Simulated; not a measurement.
# TiO2: response to strain

Aim: deform TiO2 (equal xx and yy strain of +3 %) and compute stress, forces and field gradients with LAPW, PAW and all-electron datasets made for the crystal.

Program: an electronic-structure code. Level of theory: DFT PBE, scalar-relativistic. These are calculated values, not measurements.

## 1. The system as given

Symmetry: P4_2/mnm, No. 136, tetragonal system. The conventional cell has a = 4.594 Å, b = 4.594 Å, c = 2.959 Å, α = 90.00°, β = 90.00°, γ = 90.00°. Ti (site symmetry mmm) has 6 O at 1.94 to 1.99 Å as nearest neighbours. Around O (site symmetry m2m) lie 3 Ti at 1.94 to 1.99 Å.

Coordinates:

```cif
data_structure
_symmetry_space_group_name_H-M 'P 1'
_symmetry_Int_Tables_number 1
_cell_length_a 4.5940
_cell_length_b 4.5940
_cell_length_c 2.9590
_cell_angle_alpha 90.000
_cell_angle_beta 90.000
_cell_angle_gamma 90.000
_cell_volume 62.45
loop_
_atom_site_label
_atom_site_type_symbol
_atom_site_fract_x
_atom_site_fract_y
_atom_site_fract_z
_atom_site_occupancy
Ti1 Ti 0.00000 0.00000 0.00000 1
Ti2 Ti 0.50000 0.50000 0.50000 1
O1 O 0.30600 0.30600 0.00000 1
O2 O 0.19400 0.80600 0.50000 1
O3 O 0.69400 0.69400 0.00000 1
O4 O 0.80600 0.19400 0.50000 1
```

Atoms are numbered in the order of the input: Ti1, Ti2, O3, O4, O5, O6.

## 2. The deformed structure

Space group P4_2/mnm before, P4_2/mnm after.

## 3. All-electron LAPW

Contents of input.yaml:

```yaml
crystal:
  lattice:
    - [4.73182, 0.0, 0.0]
    - [0.0, 4.73182, 0.0]
    - [0.0, 0.0, 2.959]
  atoms:
    - { symbol: Ti, position: [0.0, 0.0, 0.0] }
    - { symbol: Ti, position: [0.5, 0.5, 0.5] }
    - { symbol: O, position: [0.306, 0.306, 0.0] }
    - { symbol: O, position: [0.194, 0.806, 0.5] }
    - { symbol: O, position: [0.694, 0.694, 0.0] }
    - { symbol: O, position: [0.806, 0.194, 0.5] }
kpoints:
  mp_grid: { grid: [7, 7, 10] }
  band_path:
    path:
      - [0.0, 0.0, 0.0]
      - [0.0, 0.5, 0.0]
      - [0.5, 0.5, 0.0]
      - [0.0, 0.0, 0.0]
      - [0.0, 0.0, 0.5]
      - [0.0, 0.5, 0.5]
      - [0.5, 0.5, 0.5]
      - [0.0, 0.0, 0.5]
      - [0.0, 0.5, 0.0]
    npoints: 5
scf:
  occupations: { method: fermi_dirac, width: 0.05 }
hamiltonian:
  xc: pbe
  pseudopotentials: { kind: all_electron, lapw: { basis_error: 0.0005 } }
output:
  forces: true
  stress: true
  eigenvalues: true
```

Launch:

```
> dft run input.yaml --threads 2 --pin off --max-ram 6144MiB --backend cpu --events-out ev --progress --plain --runs-dir out
```

The program printed:

```text
LAPW: plane waves up to 10.661 Å⁻¹, error target 5.0e-4 eV per atom; small_component_spin mean_spin; O in spheres of 0.918 Å, 8 of its electrons in bands, Dirac shells []; Ti in spheres of 1.051 Å, 20 of its electrons in bands, Dirac shells []
Engine: dft
Pseudopotentials: kind: all_electron
Pseudopotential: Ti, LAPW, valence charge 20, Koelling and Harmon's equation, gaussian nucleus
Pseudopotential: O, LAPW, valence charge 8, Koelling and Harmon's equation, gaussian nucleus
Functional definition: PBE
  parameter kappa = 0.804
  parameter beta = 0.06672455060314922
  exchange = pbe_x(kappa = kappa, mu = beta*pi^2/3)
  correlation = pbe_c(beta = beta)
Crystal: 6 atoms, lattice volume = 66.252 Å³
Basis set: ecut = 433.00451058837194 eV, 1351 PW (Γ), exchange–correlation at level 2
Bands: 44, of which v1, the nominal top of the filled ones, is band 36 counted from 1 (35 counted from 0)
Symmetry: 16 space group operations
Space group: P42/mnm (ITA 136), of the structure as read, at distance tolerance 4.0e-5 Å
k-points: 60 of 490
Non-local potential: Ti, projectors of the file, none
Non-local potential: O, projectors of the file, none
Initial density: superposition of atomic densities (chi_scale 0.1, normalization cell, long waves kept (reshape's long-wave potential 0.00 eV rms))
Initial wavefunctions: plane waves of lowest kinetic energy (no species holds an atomic orbital)
Functional: x = pbe(κ = 0.804, μ = 0.2195149727645171), c = pbe(β = 0.06672455060314922)
iter 1 solved again at ethr=2.83e-2 eV; its pass at ethr=1.00e-1 eV (dr2=2.04e1 eV) is discarded
SCF iter   1: F=—  HF=-54677.958752 eV  |F-HF|=—  |Δ(HF+E_count)|=         —  Δρ=1.67e-1  dr2=2.03e1  ethr=2.83e-2  ⟨swp⟩=2.0  Hψ=16862  notcnv=0
preconditioner: auto → Resta (q_TF=auto, 2.766 Å⁻¹)  ε∞=3.4  [insulator: Δε(μ)=5.961 eV  Ē_g=19.407 eV  σ=0.050 eV  W_gap=1.00  n_scr=22 (ndim 8)  ℏωp=30.3 eV  f_vac=0.000  D(μ)=0.00/eV (n_scr^D=0)  ε∞_Penn≈3.4]
SCF iter   2: F=—  HF=-54673.271875 eV  |F-HF|=—  |Δ(HF+E_count)|=    4.69e0  Δρ=1.55e-1  dr2=2.01e1  ethr=2.83e-2  ⟨swp⟩=3.0  Hψ=8473  notcnv=0
preconditioner: auto → Kerker (q_TF=auto, 2.766 Å⁻¹)  [metal: Δε(μ)=0.030 eV  Ē_g=8.096 eV  σ=0.050 eV  W_gap=0.15  n_scr=22 (ndim 8)  ℏωp=25.8 eV  f_vac=0.033 (ignored in choosing the arm: the first look at the density read no void)  D(μ)=1.51/eV (n_scr^D=8)]
SCF iter   3: F=—  HF=-54668.684492 eV  |F-HF|=—  |Δ(HF+E_count)|=    4.59e0  Δρ=5.42e-2  dr2=2.19e0  ethr=2.80e-2  ⟨swp⟩=2.0  Hψ=7861  notcnv=0
SCF iter   4: F=—  HF=-54668.335148 eV  |F-HF|=—  |Δ(HF+E_count)|=         —  Δρ=2.86e-2  dr2=5.87e-1  ethr=3.04e-3  ⟨swp⟩=2.0  Hψ=8580  notcnv=0
the basis was enlarged: its passes take 810.6 KiB over the memory plan, 2 of 2 planned eigensolver slots
SCF iter   5: F=—  HF=-54668.507684 eV  |F-HF|=—  |Δ(HF+E_count)|=   1.73e-1  Δρ=2.34e-2  dr2=4.73e-1  ethr=8.15e-4  ⟨swp⟩=2.3  Hψ=8629  notcnv=0
SCF iter   6: F=—  HF=-54668.440844 eV  |F-HF|=—  |Δ(HF+E_count)|=   6.68e-2  Δρ=1.72e-2  dr2=2.61e-1  ethr=6.58e-4  ⟨swp⟩=2.0  Hψ=8040  notcnv=0
SCF iter   7: F=—  HF=-54668.379811 eV  |F-HF|=—  |Δ(HF+E_count)|=   6.10e-2  Δρ=9.59e-3  dr2=8.44e-2  ethr=3.63e-4  ⟨swp⟩=2.0  Hψ=8117  notcnv=0
SCF iter   8: F=—  HF=-54668.362368 eV  |F-HF|=—  |Δ(HF+E_count)|=   1.74e-2  Δρ=5.74e-3  dr2=3.12e-2  ethr=1.17e-4  ⟨swp⟩=2.0  Hψ=8055  notcnv=0
iter 9 solved again at ethr=2.96e-6 eV; its pass at ethr=4.34e-5 eV (dr2=2.13e-3 eV) is discarded
SCF iter   9: F=—  HF=-54668.353165 eV  |F-HF|=—  |Δ(HF+E_count)|=   9.20e-3  Δρ=1.42e-3  dr2=2.13e-3  ethr=2.96e-6  ⟨swp⟩=2.0  Hψ=13852  notcnv=0
SCF iter  10: F=—  HF=-54668.352595 eV  |F-HF|=—  |Δ(HF+E_count)|=   5.70e-4  Δρ=2.77e-4  dr2=8.40e-5  ethr=2.96e-6  ⟨swp⟩=2.0  Hψ=8100  notcnv=0
SCF iter  11: F=—  HF=-54668.352592 eV  |F-HF|=—  |Δ(HF+E_count)|=   3.33e-6  Δρ=6.96e-5  dr2=2.38e-6  ethr=1.17e-7  ⟨swp⟩=2.0  Hψ=8100  notcnv=0
SCF iter  12: F=—  HF=-54668.352592 eV  |F-HF|=—  |Δ(HF+E_count)|=   9.45e-7  Δρ=2.16e-5  dr2=2.27e-7  ethr=3.31e-9  ⟨swp⟩=2.6  Hψ=8167  notcnv=0
SCF iter  13: F=-54668.352593 eV  HF=-54668.352593 eV  |F-HF|=3.03e-8  |Δ(HF+E_count)|=   2.71e-7  Δρ=8.56e-6  dr2=5.23e-8  ethr=3.15e-10  ⟨swp⟩=3.0  Hψ=8522  notcnv=0
SCF 1 converged in 13 iterations: F = -54668.352593 eV  dr2 = 5.23e-8
NSCF: frozen V_eff on 41 k-points
SCF converged after 13 iterations
Free energy (F): -54668.352593 eV
Harris-Foulkes:  -54668.352593 eV  (|F-HF|=3.03e-8)
Internal energy: -54668.352593 eV  (E = F + TS)
E sigma→0 (E₀):  -54668.352593 eV
Fermi energy:    9.319418 eV
--- Per-component energies (eV) ---
  E_band       = -11646.780624
  E_kinetic    = 55095.858770
  E_xc         = -3223.969303
  E_electrostatic = -106540.242060  (all electrons and nuclei)
  E_smearing   = -0.000000  (= −TS)
  E_closure    = 0.000000  (closes the sum)
  E_atoms      = -54616.856114  (free atoms, spherical and without spin; not in F)
  Σ components = -54668.352593   (vs F -54668.352593, Δ=0.00e0)
  Basis errors (estimates in eV, not in F): energy 2.4e-4 per atom: plane waves 2.3e-4 (1.3e-4 summed), levels above the bands 4.3e-44, relativity 3.6e-8, radial functions 1.8e-5, core shells 7.0e-13; eigenvalues (radial functions only) 1.1e-6; not estimated: angular momenta, meshes, grids; target (lapw.basis_error) 5.0e-4; muffin-tin radii O 0.918 Å, Ti 1.051 Å
--- Forces (eV/Å), atoms counted from 1 ---
  atom   1  Ti     0.00000000    -0.00000000     0.00000000
  atom   2  Ti     0.00000000     0.00000000     0.00000000
  atom   3  O      0.08187641     0.08187641     0.00000000
  atom   4  O     -0.08187641     0.08187641     0.00000000
  atom   5  O     -0.08187641    -0.08187641     0.00000000
  atom   6  O      0.08187641    -0.08187641     0.00000000
  max |Σ_I F_I| component: 1.39e-17 eV/Å
--- Stress (GPa, compression-positive) ---
       -7.325902       0.000000       0.000000
        0.000000      -7.325902       0.000000
        0.000000       0.000000      -4.586349
  P = ⅓ Tr σ = -6.4127 GPa (-64.127 kbar)
--- Band table (eV; the first three rows and the last of 60) ---
  k-point 0: bands = ["-523.3291", "-523.3291", "-495.9731", "-495.9731", "-495.9731", "-495.9731", "-430.5639", "-430.5639", "-430.5595", "-430.5595", "-430.5543", "-430.5543", "-48.5056", "-48.4939", "-24.7761", "-24.7761", "-24.6481", "-24.6481", "-24.5945", "-24.5713", "-9.4315", "-8.3724", "-7.7600", "-7.7600", "2.9878", "3.4573", "3.9730", "4.9279", "4.9279", "5.9855", "5.9855", "6.7456", "7.8552", "8.0327", "8.0327", "8.4088", "10.2536", "10.5146", "10.8821", "10.9170", "10.9170", "12.4331", "12.7740", "14.7727"]
  k-point 1: bands = ["-523.3291", "-523.3291", "-495.9731", "-495.9731", "-495.9731", "-495.9731", "-430.5639", "-430.5639", "-430.5595", "-430.5595", "-430.5543", "-430.5543", "-48.5016", "-48.4905", "-24.7660", "-24.7660", "-24.6458", "-24.6458", "-24.6355", "-24.6138", "-9.3330", "-8.3149", "-7.8035", "-7.8035", "3.1331", "3.5679", "4.0855", "4.7778", "4.7778", "6.2153", "6.2153", "6.4282", "7.4332", "7.8462", "7.8462", "8.3909", "10.4996", "10.6172", "10.7990", "11.0274", "11.0274", "12.5909", "12.6953", "14.6231"]
  k-point 2: bands = ["-523.3291", "-523.3291", "-495.9731", "-495.9731", "-495.9731", "-495.9731", "-430.5639", "-430.5639", "-430.5595", "-430.5595", "-430.5543", "-430.5543", "-48.4911", "-48.4817", "-24.7413", "-24.7392", "-24.7392", "-24.7239", "-24.6400", "-24.6400", "-9.0641", "-8.1723", "-7.9174", "-7.9174", "3.5298", "3.8605", "4.4171", "4.6008", "4.6008", "5.7255", "6.5618", "6.6018", "6.6018", "7.3603", "7.3603", "8.2704", "10.6386", "10.8164", "10.9671", "11.2995", "11.2995", "12.4662", "12.9489", "14.3656"]
  k-point 59: bands = ["-523.3291", "-523.3291", "-495.9731", "-495.9731", "-495.9731", "-495.9731", "-430.5639", "-430.5639", "-430.5595", "-430.5595", "-430.5543", "-430.5543", "-48.4609", "-48.4609", "-25.0068", "-25.0058", "-24.6543", "-24.6531", "-24.6409", "-24.6407", "-8.3273", "-8.2829", "-7.9806", "-7.9339", "3.9154", "4.1531", "4.1654", "4.3689", "5.0781", "5.2263", "5.7339", "5.7879", "7.2982", "7.3153", "7.6857", "7.7667", "10.7369", "10.9290", "11.5156", "11.6654", "11.6696", "11.7082", "13.5865", "13.8845"]
```

It took 44 s on 2 threads of Intel Xeon Platinum 8488C (Sapphire Rapids), shared host; peak memory 0.87 GiB.

This run gives: pressure -6.41 GPa; gap 1.84 eV, direct at Γ; largest force 0.116 eV/Å.

## 4. PAW with frozen cores

Contents of input.yaml:

```yaml
crystal:
  lattice:
    - [4.73182, 0.0, 0.0]
    - [0.0, 4.73182, 0.0]
    - [0.0, 0.0, 2.959]
  atoms:
    - { symbol: Ti, position: [0.0, 0.0, 0.0] }
    - { symbol: Ti, position: [0.5, 0.5, 0.5] }
    - { symbol: O, position: [0.306, 0.306, 0.0] }
    - { symbol: O, position: [0.194, 0.806, 0.5] }
    - { symbol: O, position: [0.694, 0.694, 0.0] }
    - { symbol: O, position: [0.806, 0.194, 0.5] }
kpoints:
  mp_grid: { grid: [7, 7, 10] }
scf:
  occupations: { method: fermi_dirac, width: 0.05 }
hamiltonian:
  xc: pbe
  pseudopotentials: { kind: paw }
output:
  forces: true
  stress: true
  eigenvalues: true
  efg: { contact_densities: true }
```

Launch:

```
> dft run input.yaml --threads 2 --pin off --max-ram 6144MiB --backend cpu --events-out ev --progress --plain --runs-dir out
```

The program printed:

```text
[... 1 set-up line as earlier in the session ...]
Pseudopotentials: kind: paw
Pseudopotential: Ti, paw, valence charge 12, recommended cutoff 420 eV (normal)
Pseudopotential: O, paw, valence charge 6, recommended cutoff 420 eV (normal)
[... 5 set-up lines as earlier in the session ...]
Crystal: 6 atoms, lattice volume = 66.252 Å³
Basis set: ecut = 420 eV, 1281 PW (Γ), exchange–correlation on 64×64×40 points (8 copies of the dense FFT grid, shifted against one another)
Bands: 30, of which v1, the nominal top of the filled ones, is band 24 counted from 1 (23 counted from 0)
[... 2 set-up lines as earlier in the session ...]
k-points: 60 of 490
Non-local potential: Ti, projectors of the file, l = 0: 3, l = 1: 2, l = 2: 3, l = 3: 1
Non-local potential: O, projectors of the file, l = 0: 2, l = 1: 2, l = 2: 1
PAW form: soft (Blöchl's): semilocal exchange-correlation on the pseudo side does not see the compensation charge
PAW one-centre angular grid: Ti, 590 points (default); XC on 64 Gauss nodes
PAW one-centre angular grid: O, 110 points (default); XC on 64 Gauss nodes
Initial density: superposition of atomic densities (neutral atoms: chi_scale 0, normalization atom), corrected by the library's trained network
Initial wavefunctions: pseudopotential atomic-orbital guess
[... 1 set-up line as earlier in the session ...]
SCF iter   1: F=—  HF=-7277.248827 eV  |F-HF|=—  |Δ(HF+E_count)|=         —  Δρ=2.67e-3  dr2=3.53e-3  ethr=1.77e-3  ⟨swp⟩=4.7  Hψ=7147  notcnv=0
preconditioner: auto → Resta (q_TF=auto, 2.586 Å⁻¹)  ε∞=9.0  [insulator: Δε(μ)=1.822 eV  Ē_g=9.104 eV  σ=0.050 eV  W_gap=1.00  n_scr=18 (ndim 8)  ℏωp=25.8 eV  f_vac=0.034  D(μ)=0.00/eV (n_scr^D=0)  ε∞_Penn≈9.0]
SCF iter   2: F=—  HF=-7277.249422 eV  |F-HF|=—  |Δ(HF+E_count)|=   5.95e-4  Δρ=1.73e-3  dr2=1.25e-3  ethr=7.35e-6  ⟨swp⟩=2.6  Hψ=3428  notcnv=0
SCF iter   3: F=—  HF=-7277.249489 eV  |F-HF|=—  |Δ(HF+E_count)|=   6.75e-5  Δρ=7.84e-4  dr2=1.89e-4  ethr=2.60e-6  ⟨swp⟩=2.1  Hψ=2433  notcnv=0
SCF iter   4: F=—  HF=-7277.249728 eV  |F-HF|=—  |Δ(HF+E_count)|=   2.39e-4  Δρ=1.69e-4  dr2=1.58e-5  ethr=3.94e-7  ⟨swp⟩=2.1  Hψ=2615  notcnv=0
SCF iter   5: F=—  HF=-7277.249857 eV  |F-HF|=—  |Δ(HF+E_count)|=   1.29e-4  Δρ=3.81e-5  dr2=9.79e-7  ethr=3.30e-8  ⟨swp⟩=2.0  Hψ=2499  notcnv=0
SCF iter   6: F=—  HF=-7277.249857 eV  |F-HF|=—  |Δ(HF+E_count)|=   2.89e-7  Δρ=1.15e-5  dr2=1.12e-7  ethr=2.04e-9  ⟨swp⟩=2.3  Hψ=2987  notcnv=0
SCF iter   7: F=-7277.249857 eV  HF=-7277.249857 eV  |F-HF|=1.06e-8  |Δ(HF+E_count)|=   1.06e-7  Δρ=3.44e-6  dr2=8.10e-9  ethr=2.08e-10  ⟨swp⟩=6.6  Hψ=6254  notcnv=0
SCF 1 converged in 7 iterations: F = -7277.249857 eV  dr2 = 8.10e-9
SCF converged after 7 iterations
Free energy (F): -7277.249857 eV
Harris-Foulkes:  -7277.249857 eV  (|F-HF|=1.06e-8)
Internal energy: -7277.249857 eV  (E = F + TS)
E sigma→0 (E₀):  -7277.249857 eV
Fermi energy:    9.065595 eV
--- Per-component energies (eV) ---
  E_band       = -431.120308
  E_kinetic    = 1239.449813
  E_local      = -3207.698135  (includes V_loc(G=0)·N_el)
  E_nonlocal   = 196.112079
  E_hartree    = 1218.359456
  E_xc         = -490.946382
  E_vxc        = -621.585306  (∫ρ·V_xc dr)
  E_paw        = -2720.781438  (= ΣΔE_a)
  E_vpaw       = -474.125428  (= ΣTr[D̂ρ^β])
  E_aug_tail   = 0.010187  (compensation charges beyond the density's cutoff)
  E_ewald      = -3511.755437
  E_smearing   = -0.000000  (= −TS)
  E_closure    = 0.000000  (closes the sum)
  Σ components = -7277.249857   (vs F -7277.249857, Δ=0.00e0)
--- Forces (eV/Å), atoms counted from 1 ---
  atom   1  Ti     0.00000000    -0.00000000     0.00000000
  atom   2  Ti     0.00000000     0.00000000     0.00000000
  atom   3  O      0.08157514     0.08157514     0.00000000
  atom   4  O     -0.08157514     0.08157514     0.00000000
  atom   5  O     -0.08157514    -0.08157514     0.00000000
  atom   6  O      0.08157514    -0.08157514     0.00000000
  max |Σ_I F_I| component: 0.00e0 eV/Å
--- Stress (GPa, compression-positive) ---
       -7.350155       0.000000       0.000000
        0.000000      -7.350155       0.000000
        0.000000       0.000000      -4.603479
  P = ⅓ Tr σ = -6.4346 GPa (-64.346 kbar)
--- PAW observables at the nuclei: V_zz in 10²¹ V/m², potentials from the cell's mean, atoms counted from 1 ---
  atom   1  Ti V_zz =    +3.595551   η = 0.5811   by run symmetry: allowed
            electrostatic potential = -2525.890268 V   contact ρ = 56791.116325 e/Å³
  atom   2  Ti V_zz =    +3.595551   η = 0.5811   by run symmetry: allowed
            electrostatic potential = -2525.890268 V   contact ρ = 56791.116325 e/Å³
  atom   3  O  V_zz =    +2.816278   η = 0.6548   by run symmetry: allowed
            electrostatic potential = -623.788816 V   contact ρ = 2157.639511 e/Å³
  atom   4  O  V_zz =    +2.816278   η = 0.6548   by run symmetry: allowed
            electrostatic potential = -623.788816 V   contact ρ = 2157.639511 e/Å³
  atom   5  O  V_zz =    +2.816278   η = 0.6548   by run symmetry: allowed
            electrostatic potential = -623.788816 V   contact ρ = 2157.639511 e/Å³
  atom   6  O  V_zz =    +2.816278   η = 0.6548   by run symmetry: allowed
            electrostatic potential = -623.788816 V   contact ρ = 2157.639511 e/Å³
--- Band table (eV; the first three rows and the last of 60) ---
  k-point 0: bands = ["-48.7577", "-48.7460", "-25.0248", "-25.0248", "-24.8962", "-24.8962", "-24.8456", "-24.8217", "-9.6891", "-8.6271", "-8.0144", "-8.0144", "2.7338", "3.2019", "3.7187", "4.6726", "4.6726", "5.7314", "5.7314", "6.4912", "7.6007", "7.7784", "7.7784", "8.1525", "10.0023", "10.2628", "10.6297", "10.6632", "10.6632", "12.1800"]
  k-point 1: bands = ["-48.7537", "-48.7426", "-25.0147", "-25.0147", "-24.8939", "-24.8939", "-24.8866", "-24.8644", "-9.5904", "-8.5695", "-8.0579", "-8.0579", "2.8788", "3.3124", "3.8312", "4.5226", "4.5226", "5.9610", "5.9610", "6.1742", "7.1789", "7.5916", "7.5916", "8.1345", "10.2477", "10.3648", "10.5467", "10.7736", "10.7736", "12.3377"]
  k-point 2: bands = ["-48.7431", "-48.7337", "-24.9926", "-24.9878", "-24.9878", "-24.9746", "-24.8881", "-24.8881", "-9.3210", "-8.4269", "-8.1719", "-8.1719", "3.2755", "3.6049", "4.1629", "4.3457", "4.3457", "5.4717", "6.3074", "6.3472", "6.3472", "7.1057", "7.1057", "8.0142", "10.3867", "10.5629", "10.7143", "11.0458", "11.0458", "12.2129"]
  k-point 59: bands = ["-48.7128", "-48.7128", "-25.2582", "-25.2572", "-24.9022", "-24.9010", "-24.8893", "-24.8892", "-8.5820", "-8.5375", "-8.2354", "-8.1886", "3.6615", "3.8994", "3.9111", "4.1148", "4.8229", "4.9714", "5.4782", "5.5327", "7.0435", "7.0606", "7.4305", "7.5116", "10.4852", "10.6771", "11.2616", "11.4080", "11.4124", "11.4544"]
```

Wall time 2.7 s (2 threads of Intel Xeon Platinum 8488C (Sapphire Rapids), shared host); peak memory 0.47 GiB.

Result: pressure -6.43 GPa; gap on the k mesh 1.85 eV; largest force 0.115 eV/Å; Vzz Ti1 3.60 (η = 0.58), O3 2.82 (η = 0.65) (10²¹ V/m²).

(Continued in part 2 of 2.)
